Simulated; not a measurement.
**BN: a point defect seen from the nuclei (La on a B site)**

Wanted: the field gradients around La on a B site in BN, cell charge 0, before and after the neighbours move. The cell is a supercell built from an entry of the Crystallography Open Database (COD) (the entry's cell lengths or inner coordinates differ somewhat from later room-temperature determinations). Planned: a single point, then a relaxation, then a check of preconditioner with kind.

The COD entry's cell or inner coordinates are ideal or old and differ from later refinements, so a difference from it is no clean test against experiment.

Program: an electronic-structure code. Level of theory: DFT, PBE, plane-wave PAW, default files, scalar-relativistic, as far as a step names no other. These are calculated values, not measurements.

### Step 1. The system as given

It takes space group P-6m2 (No. 187, hexagonal). Conventional cell: a = 7.495 Å, b = 7.495 Å, c = 6.636 Å, α = 90.00°, β = 90.00°, γ = 120.00°. La (site symmetry -6m2) is surrounded by 3 N at 1.44 Å. B (site symmetry m) has 3 N at 1.44 Å as nearest neighbours. B (site symmetry -6m2) has 3 N at 1.44 Å as nearest neighbours. B (site symmetry mm2) has 3 N at 1.44 Å as nearest neighbours. Around N (site symmetry -6m2) lie 3 B at 1.44 Å. Only part of the 14 independent sites is listed.

Structure file:

```
CELL_PARAMETERS angstrom
7.49472 0.00000 0.00000
-3.74736 6.49062 0.00000
0.00000 0.00000 6.63570
ATOMIC_POSITIONS crystal
La 0.11111 0.22222 0.25000
B 0.11111 0.55556 0.25000
B 0.11111 0.88889 0.25000
B 0.44444 0.22222 0.25000
B 0.44444 0.55556 0.25000
B 0.44444 0.88889 0.25000
B 0.77778 0.22222 0.25000
B 0.77778 0.55556 0.25000
B 0.77778 0.88889 0.25000
B 0.22222 0.11111 0.75000
B 0.22222 0.44444 0.75000
B 0.22222 0.77778 0.75000
B 0.55556 0.11111 0.75000
B 0.55556 0.44444 0.75000
B 0.55556 0.77778 0.75000
B 0.88889 0.11111 0.75000
B 0.88889 0.44444 0.75000
B 0.88889 0.77778 0.75000
N 0.11111 0.22222 0.75000
N 0.11111 0.55556 0.75000
N 0.11111 0.88889 0.75000
N 0.44444 0.22222 0.75000
N 0.44444 0.55556 0.75000
N 0.44444 0.88889 0.75000
N 0.77778 0.22222 0.75000
N 0.77778 0.55556 0.75000
N 0.77778 0.88889 0.75000
N 0.22222 0.11111 0.25000
N 0.22222 0.44444 0.25000
N 0.22222 0.77778 0.25000
N 0.55556 0.11111 0.25000
N 0.55556 0.44444 0.25000
N 0.55556 0.77778 0.25000
N 0.88889 0.11111 0.25000
N 0.88889 0.44444 0.25000
N 0.88889 0.77778 0.25000
```

Atom 1 of the input is the impurity.

### Step 2. First run, atoms as given

input.yaml

```yaml
crystal:
  lattice:
    - [7.49472, 0.0, 0.0]
    - [-3.74736, 6.4906179144, 0.0]
    - [0.0, 0.0, 6.6357]
  atoms:
    - { symbol: La, position: [0.1111111111, 0.2222222222, 0.25] }
    - { symbol: B, position: [0.1111111111, 0.5555555556, 0.25] }
    - { symbol: B, position: [0.1111111111, 0.8888888889, 0.25] }
    - { symbol: B, position: [0.4444444444, 0.2222222222, 0.25] }
    - { symbol: B, position: [0.4444444444, 0.5555555556, 0.25] }
    - { symbol: B, position: [0.4444444444, 0.8888888889, 0.25] }
    - { symbol: B, position: [0.7777777778, 0.2222222222, 0.25] }
    - { symbol: B, position: [0.7777777778, 0.5555555556, 0.25] }
    - { symbol: B, position: [0.7777777778, 0.8888888889, 0.25] }
    - { symbol: B, position: [0.2222222222, 0.1111111111, 0.75] }
    - { symbol: B, position: [0.2222222222, 0.4444444444, 0.75] }
    - { symbol: B, position: [0.2222222222, 0.7777777778, 0.75] }
    - { symbol: B, position: [0.5555555556, 0.1111111111, 0.75] }
    - { symbol: B, position: [0.5555555556, 0.4444444444, 0.75] }
    - { symbol: B, position: [0.5555555556, 0.7777777778, 0.75] }
    - { symbol: B, position: [0.8888888889, 0.1111111111, 0.75] }
    - { symbol: B, position: [0.8888888889, 0.4444444444, 0.75] }
    - { symbol: B, position: [0.8888888889, 0.7777777778, 0.75] }
    - { symbol: "N", position: [0.1111111111, 0.2222222222, 0.75] }
    - { symbol: "N", position: [0.1111111111, 0.5555555556, 0.75] }
    - { symbol: "N", position: [0.1111111111, 0.8888888889, 0.75] }
    - { symbol: "N", position: [0.4444444444, 0.2222222222, 0.75] }
    - { symbol: "N", position: [0.4444444444, 0.5555555556, 0.75] }
    - { symbol: "N", position: [0.4444444444, 0.8888888889, 0.75] }
    - { symbol: "N", position: [0.7777777778, 0.2222222222, 0.75] }
    - { symbol: "N", position: [0.7777777778, 0.5555555556, 0.75] }
    - { symbol: "N", position: [0.7777777778, 0.8888888889, 0.75] }
    - { symbol: "N", position: [0.2222222222, 0.1111111111, 0.25] }
    - { symbol: "N", position: [0.2222222222, 0.4444444444, 0.25] }
    - { symbol: "N", position: [0.2222222222, 0.7777777778, 0.25] }
    - { symbol: "N", position: [0.5555555556, 0.1111111111, 0.25] }
    - { symbol: "N", position: [0.5555555556, 0.4444444444, 0.25] }
    - { symbol: "N", position: [0.5555555556, 0.7777777778, 0.25] }
    - { symbol: "N", position: [0.8888888889, 0.1111111111, 0.25] }
    - { symbol: "N", position: [0.8888888889, 0.4444444444, 0.25] }
    - { symbol: "N", position: [0.8888888889, 0.7777777778, 0.25] }
kpoints:
  mp_grid: { grid: [3, 3, 3] }
scf:
  occupations: { method: fermi_dirac, width: 0.01 }
hamiltonian:
  xc: pbe
  pseudopotentials: { kind: paw }
output:
  forces: true
  stress: true
  populations: true
  efg:
    quadrupole_moments_barn: { La: 0.206, B: 0.04059, "N": 0.02044 }
    contact_densities: true
  write_density: true
  write_potential: true
  elf: true
  volumetric_format: npy
```

On the command line:

```console
> dft run input.yaml --threads 1 --pin off --max-ram 2560MiB --backend cpu --events-out ev --progress --plain --runs-dir out
```

Log:

```text
Warning: RAYON_NUM_THREADS=1 ignored (pool sized by the plan → 1); use --threads N
La: projections on atomic orbitals take those of the free atom [Kr 4d10] 4f0 5s2 5p6 5d1 6s2, of charge +0.00 (hamiltonian.pseudopotentials.projection_atoms); the dataset's partial waves leave at most 1.9e-5 of an orbital's norm unspanned inside its sphere
La: output.efg is read without spin–orbit coupling, which moves field gradients at and beside such atoms by some per cent and up to a factor of two; PAW files take it under magnetization.noncollinear and magnetization.spin_orbit
Engine: dft, aarch64-unknown-linux-gnu
Pseudopotentials: kind: paw
Pseudopotential: La, paw, valence charge 11, recommended cutoff 420 eV (normal), La.paw
Pseudopotential: B, paw, valence charge 3, recommended cutoff 420 eV (normal), B.paw
Pseudopotential: N, paw, valence charge 5, recommended cutoff 420 eV (normal), N.paw
Functional definition: PBE
  parameter kappa = 0.804
  parameter beta = 0.06672455060314922
  exchange = pbe_x(kappa = kappa, mu = beta*pi^2/3)
  correlation = pbe_c(beta = beta)
Crystal: 36 atoms, lattice volume = 322.796 Å³
Basis set: ecut = 420 eV, 6335 PW (Γ), exchange–correlation on 108×108×90 points (8 copies of the dense FFT grid, shifted against one another)
Bands: 112, of which v1, the nominal top of the filled ones, is band 76 counted from 1 (75 counted from 0)
Symmetry: 12 space group operations
Space group: P-6m2 (ITA 187), of the structure as read, at distance tolerance 6.9e-5 Å
k-points: 6 of 27 (time reversal used)
Non-local potential: La, projectors of the file, l = 0: 3, l = 1: 2, l = 2: 2, l = 3: 3
Non-local potential: B, projectors of the file, l = 0: 2, l = 1: 2, l = 2: 1
Non-local potential: N, projectors of the file, l = 0: 2, l = 1: 2, l = 2: 1
PAW form: soft (Blöchl's): semilocal exchange-correlation on the pseudo side does not see the compensation charge
PAW one-centre angular grid: La, 590 points (default); XC on 64 Gauss nodes
PAW one-centre angular grid: B, 110 points (default); XC on 64 Gauss nodes
PAW one-centre angular grid: N, 110 points (default); XC on 64 Gauss nodes
Initial density: superposition of atomic densities (neutral atoms: chi_scale 0, normalization atom), corrected by the library's trained network
Initial wavefunctions: pseudopotential atomic-orbital guess
Functional: x = pbe(κ = 0.804, μ = 0.2195149727645171), c = pbe(β = 0.06672455060314922)
SCF iter   1: F=—  HF=-15821.216193 eV  |F-HF|=—  |Δ(HF+E_count)|=         —  Δρ=6.85e-2  dr2=4.93e1  ethr=1.77e-3  ⟨swp⟩=6.3  Hψ=3091  notcnv=0  defer=100
preconditioner: auto → LDOS  [metal: Δε(μ)=0.006 eV  Ē_g=15.661 eV  σ=0.010 eV  W_gap=0.16  n_scr=70 (ndim 8)  ℏωp=25.3 eV  f_vac=0.055  D(μ)=29.90/eV (n_scr^D=380)  β→1.0]
SCF iter   2: F=—  HF=-15820.589290 eV  |F-HF|=—  |Δ(HF+E_count)|=   6.27e-1  Δρ=9.24e-2  dr2=4.73e1  ethr=1.77e-3  ⟨swp⟩=7.0  Hψ=2096  notcnv=0  defer=162
preconditioner: auto → Resta (q_TF=auto, 2.406 Å⁻¹)  ε∞=3.8  [insulator: Δε(μ)=1.127 eV  Ē_g=14.862 eV  σ=0.010 eV  W_gap=1.00  n_scr=70 (ndim 8)  ℏωp=25.0 eV  f_vac=0.033  D(μ)=0.00/eV (n_scr^D=0)  ε∞_Penn≈3.8  β→0.5]
[... 7 lines left out ...]
SCF iter  10: F=—  HF=-15812.346792 eV  |F-HF|=—  |Δ(HF+E_count)|=   2.39e-4  Δρ=2.79e-5  dr2=2.48e-6  ethr=2.88e-8  ⟨swp⟩=2.0  Hψ=902  notcnv=0  defer=172
SCF iter  11: F=—  HF=-15812.346795 eV  |F-HF|=—  |Δ(HF+E_count)|=   2.47e-6  Δρ=1.33e-5  dr2=7.70e-7  ethr=1.63e-9  ⟨swp⟩=2.0  Hψ=896  notcnv=0  defer=172
SCF iter  12: F=-15812.346795 eV  HF=-15812.346795 eV  |F-HF|=3.05e-8  |Δ(HF+E_count)|=   2.61e-7  Δρ=3.89e-6  dr2=8.52e-8  ethr=6.58e-11  ⟨swp⟩=23.2  Hψ=7707  notcnv=0
SCF 1 converged in 12 iterations: F = -15812.346795 eV  dr2 = 8.52e-8
SCF converged after 12 iterations
Free energy (F): -15812.346795 eV
Harris-Foulkes:  -15812.346795 eV  (|F-HF|=3.05e-8)
Internal energy: -15812.340011 eV  (E = F + TS)
E sigma→0 (E₀):  -15812.343403 eV
Entropy (-TS):   -0.006784 eV (-0.188 meV/atom)
Fermi energy:    10.046715 eV
--- Per-component energies (eV) ---
[... 75 lines left out ...]
  atom  16  B  V_zz =    +2.501928   η = 0.0360   by run symmetry: allowed   C_q = +2.4555 MHz
            electrostatic potential = -324.084138 V   contact ρ = 486.802630 e/Å³
  atom  17  B  V_zz =    +2.752359   η = 0.0070   by run symmetry: allowed   C_q = +2.7013 MHz
            electrostatic potential = -324.053056 V   contact ρ = 486.868398 e/Å³
  atom  18  B  V_zz =    +2.752359   η = 0.0070   by run symmetry: allowed   C_q = +2.7013 MHz
            electrostatic potential = -324.053056 V   contact ρ = 486.868398 e/Å³
  atom  19  N  V_zz =    +0.501310   η = 0.0000   by run symmetry: allowed   C_q = +0.2478 MHz
            electrostatic potential = -513.587749 V   contact ρ = 1411.407704 e/Å³
  atom  20  N  V_zz =    -0.052503   η = 0.4637   by run symmetry: allowed   C_q = -0.0259 MHz
            electrostatic potential = -513.815110 V   contact ρ = 1411.296268 e/Å³
  atom  21  N  V_zz =    -0.052503   η = 0.4637   by run symmetry: allowed   C_q = -0.0259 MHz
            electrostatic potential = -513.815110 V   contact ρ = 1411.296268 e/Å³
  atom  22  N  V_zz =    -0.052503   η = 0.4637   by run symmetry: allowed   C_q = -0.0259 MHz
            electrostatic potential = -513.815110 V   contact ρ = 1411.296268 e/Å³
  atom  23  N  V_zz =    -0.052503   η = 0.4637   by run symmetry: allowed   C_q = -0.0259 MHz
            electrostatic potential = -513.815110 V   contact ρ = 1411.296268 e/Å³
  atom  24  N  V_zz =    -0.098281   η = 0.0000   by run symmetry: allowed   C_q = -0.0486 MHz
            electrostatic potential = -513.893198 V   contact ρ = 1411.250435 e/Å³
  atom  25  N  V_zz =    -0.052503   η = 0.4637   by run symmetry: allowed   C_q = -0.0259 MHz
            electrostatic potential = -513.815110 V   contact ρ = 1411.296268 e/Å³
  atom  26  N  V_zz =    -0.164562   η = 0.0000   by run symmetry: allowed   C_q = -0.0813 MHz
            electrostatic potential = -513.875108 V   contact ρ = 1411.239825 e/Å³
  atom  27  N  V_zz =    -0.052503   η = 0.4637   by run symmetry: allowed   C_q = -0.0259 MHz
            electrostatic potential = -513.815110 V   contact ρ = 1411.296268 e/Å³
  atom  28  N  V_zz =    -4.511604   η = 0.3511   by run symmetry: allowed   C_q = -2.2298 MHz
            electrostatic potential = -513.745008 V   contact ρ = 1416.930960 e/Å³
  atom  29  N  V_zz =    -4.511604   η = 0.3511   by run symmetry: allowed   C_q = -2.2298 MHz
            electrostatic potential = -513.745008 V   contact ρ = 1416.930960 e/Å³
  atom  30  N  V_zz =    +0.879401   η = 0.1214   by run symmetry: allowed   C_q = +0.4346 MHz
            electrostatic potential = -513.437922 V   contact ρ = 1411.474111 e/Å³
  atom  31  N  V_zz =    +0.879401   η = 0.1214   by run symmetry: allowed   C_q = +0.4346 MHz
            electrostatic potential = -513.437922 V   contact ρ = 1411.474111 e/Å³
  atom  32  N  V_zz =    +0.700201   η = 0.8880   by run symmetry: allowed   C_q = +0.3461 MHz
            electrostatic potential = -513.166686 V   contact ρ = 1411.172818 e/Å³
  atom  33  N  V_zz =    +0.879401   η = 0.1214   by run symmetry: allowed   C_q = +0.4346 MHz
            electrostatic potential = -513.437922 V   contact ρ = 1411.474111 e/Å³
  atom  34  N  V_zz =    -4.511604   η = 0.3511   by run symmetry: allowed   C_q = -2.2298 MHz
            electrostatic potential = -513.745008 V   contact ρ = 1416.930960 e/Å³
  atom  35  N  V_zz =    +0.700201   η = 0.8880   by run symmetry: allowed   C_q = +0.3461 MHz
            electrostatic potential = -513.166686 V   contact ρ = 1411.172818 e/Å³
  atom  36  N  V_zz =    +0.700201   η = 0.8880   by run symmetry: allowed   C_q = +0.3461 MHz
            electrostatic potential = -513.166686 V   contact ρ = 1411.172818 e/Å³
--- Band table (eV; the first three rows and the last of 6) ---
[... 4 lines left out ...]
--- Löwdin populations: 36 sites ---
  site symbol       q [e]
     0     La     11.0039
     1      B      2.6939
     2      B      2.6939
     3      B      2.6939
     4      B      2.6939
     5      B      2.6470
     6      B      2.6939
     7      B      2.6530
     8      B      2.6939
     9      B      2.6709
    10      B      2.6709
    11      B      2.6224
    12      B      2.6224
    13      B      2.6175
    14      B      2.6224
    15      B      2.6709
    16      B      2.6175
    17      B      2.6175
    18      N      5.3182
    19      N      5.3315
    20      N      5.3315
    21      N      5.3315
    22      N      5.3315
    23      N      5.3338
    24      N      5.3315
    25      N      5.3327
    26      N      5.3315
    27      N      4.9219
    28      N      4.9219
    29      N      5.3037
    30      N      5.3037
    31      N      5.3017
    32      N      5.3037
    33      N      4.9219
    34      N      5.3017
    35      N      5.3017
  spilling = 0.008190 (of n_electrons = 152.000000)
```

It took 45 s on 1 thread of Arm Neoverse V2, shared host; peak memory 0.66 GiB.

The run ends with no gap over 0.1 eV on the mesh, largest force 47.153 eV/Å, pressure 45.6 GPa.

Site by site (atoms counted from 1): 11 of 14, those nearest the defect, the farthest of each element and the two largest gradients.

```csv
site,atoms,distance from the defect (Å),V_zz (10²¹ V/m²),η,C_Q (MHz)
La,1,0.00,-132.3,0.00,-659 (¹³⁹La)
N28,"28, 29, 34",1.44,-4.51,0.35,-2.23 (¹⁴N)
B2,"2, 3, 4, 5, …",2.50,1.35,0.90,1.33 (¹¹B)
N32,"32, 35, 36",2.88,0.70,0.89,0.346 (¹⁴N)
N19,19,3.32,0.50,0.00,0.248 (¹⁴N)
B10,"10, 11, 16",3.62,2.50,0.04,2.46 (¹¹B)
N30,"30, 31, 33",3.82,0.88,0.12,0.435 (¹⁴N)
N20,"20, 21, 22, 23, …",4.15,-0.053,0.46,-0.026 (¹⁴N)
B6,6,4.33,2.24,0.00,2.20 (¹¹B)
B12,"12, 13, 15",5.06,2.65,0.01,2.60 (¹¹B)
N26,26,5.45,-0.16,0.00,-0.081 (¹⁴N)
```

Conventions: |V_zz| ≥ |V_yy| ≥ |V_xx|, η = (V_xx − V_yy)/V_zz, C_Q = eQV_zz/h. Q values from Pyykkö, Mol. Phys. 116, 1328 (2018).

Direction of the V_zz axis (Cartesian unit vector):

```csv
site,atom,x,y,z
La,1,0.00,0.00,1.00
B2,2,0.00,0.00,1.00
B6,6,0.00,0.00,1.00
B8,8,0.00,0.00,1.00
B10,10,0.00,0.00,1.00
B12,12,0.00,0.00,1.00
B14,14,0.00,0.00,1.00
N19,19,0.00,0.00,1.00
N20,20,0.54,0.84,0.00
N24,24,0.00,0.00,1.00
```

Density in a lattice plane of the grid's cell (edges 7.49 and 7.49 Å, at 0.250 of the third edge), which holds La and B and N.

Values in e/Å³, 12 rows by 12 columns:
```
0.60 0.67 0.71 0.58 0.57 0.67 0.71 0.57 0.58 0.68 0.69 0.60
1.71 0.69 1.79 3.02 1.74 0.69 1.79 3.01 1.72 0.71 1.80 3.00
0.56 0.57 3.04 2.96 0.60 0.57 3.09 3.02 0.60 0.58 3.05 3.01
0.14 0.57 1.72 0.61 0.15 0.58 1.78 0.59 0.15 0.57 1.72 0.58
0.55 0.66 0.70 0.54 0.54 0.68 0.70 0.56 0.56 0.65 0.69 0.56
1.76 0.71 1.71 3.03 1.71 0.71 1.76 3.12 1.77 0.72 1.77 3.12
0.60 0.60 3.62 3.60 0.62 0.60 3.07 3.06 0.58 0.58 3.06 3.00
0.25 1.12 2.65 1.16 0.25 0.60 1.78 0.58 0.15 0.57 1.73 0.62
1.13 1.88 1.85 1.16 0.61 0.66 0.73 0.58 0.57 0.65 0.71 0.62
2.63 1.86 2.73 3.61 1.66 0.71 1.77 3.06 1.72 0.73 1.73 3.66
1.12 1.14 3.58 2.93 0.56 0.58 3.10 3.02 0.60 0.55 2.97 3.59
0.23 0.59 1.63 0.54 0.14 0.56 1.77 0.56 0.14 0.54 1.63 0.59
```
Columns run along the first of these edges and rows up along the second, over one cell in 12 and 12 even steps from the bottom left corner. Atoms in the plane (fractional): La at (0.11, 0.22), B at (0.11, 0.56), B at (0.11, 0.89), B at (0.44, 0.22), B at (0.44, 0.56), B at (0.44, 0.89), B at (0.78, 0.22), B at (0.78, 0.56), B at (0.78, 0.89), N at (0.22, 0.11), N at (0.22, 0.44), N at (0.22, 0.78), N at (0.56, 0.11), N at (0.56, 0.44), N at (0.56, 0.78), N at (0.89, 0.11), N at (0.89, 0.44), N at (0.89, 0.78).

ELF in the same plane.

Ten even steps from '0' (0.01) to '9' (0.92):
```
123443211245532112344321
750027767500267676103776
960499789704997897049978
953883389548932895498328
525862575257525752585257
015888741158887411589874
015898400158973001589730
332233322322233333222333
860048778500587786005877
961698589617985896179858
844871287358712884597128
313775762157657731576566
014787520158996201589962
255335521157752101478621
452015534310145554101443
620037778601797897016877
733486489538963896389648
565761386358613873585147
333777751157777521477774
014898400159995100489841
```
Columns run along the first of these edges and rows up along the second, over one cell in 24 and 20 even steps from the bottom left corner. Atoms in the plane (fractional): La at (0.11, 0.22), B at (0.11, 0.56), B at (0.11, 0.89), B at (0.44, 0.22), B at (0.44, 0.56), B at (0.44, 0.89), B at (0.78, 0.22), B at (0.78, 0.56), B at (0.78, 0.89), N at (0.22, 0.11), N at (0.22, 0.44), N at (0.22, 0.78), N at (0.56, 0.11), N at (0.56, 0.44), N at (0.56, 0.78), N at (0.89, 0.11), N at (0.89, 0.44), N at (0.89, 0.78).

Both are smooth fields of the valence electrons: close to the nuclei they are not physical.

Maxima of ELF outside the ion cores: 0.94 on the B–N line, 0.6 Å from B; 0.92 on the N–B line, 0.7 Å from N; 0.83 on the N–La line, 0.6 Å from N.

[end of part 1 of 3]
